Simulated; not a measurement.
A run of the program:

The input input.yaml:

```yaml
crystal:
  lattice:
    - [2.2219760738, 1.2828584843, 7.2598916063]
    - [-2.2219760738, 1.2828584843, 7.2598916063]
    - [0.0, -2.5657169687, 7.2598916063]
  atoms:
    - { symbol: Pb, position: [0.254769, 0.281098, 0.240075] }
    - { symbol: Pb, position: [0.746124, 0.750615, 0.726042] }
    - { symbol: Te, position: [0.507773, 0.509921, 0.484378] }
    - { symbol: S, position: [0.002364, 0.001259, -0.00713] }
kpoints:
  mp_grid: { grid: [7, 7, 7] }
scf:
  occupations: { method: fermi_dirac, width: 0.05 }
hamiltonian:
  xc: pbesol
  pseudopotentials: { kind: all_electron, lapw: { basis_error: 0.001 } }
output:
  forces: true
  stress: true
  eigenvalues: true
  populations: true
```

Potentials or basis: all-electron LAPW, scalar-relativistic.

The run is started by

```sh
$ dft run input.yaml --threads 2 --pin off --max-ram 8192MiB --backend cpu --events-out ev --progress --plain --runs-dir out
```

Hardware: 2 threads of Arm Neoverse V2, with other jobs on the host.

Question: How long does it take, and how much memory?

Answer: Run time: 3 min on 2 threads of Arm Neoverse V2, with other jobs on the host, peak memory 1.4 GiB. Counts: scf iterations 9, plane waves 675, k points 172, bands 66.
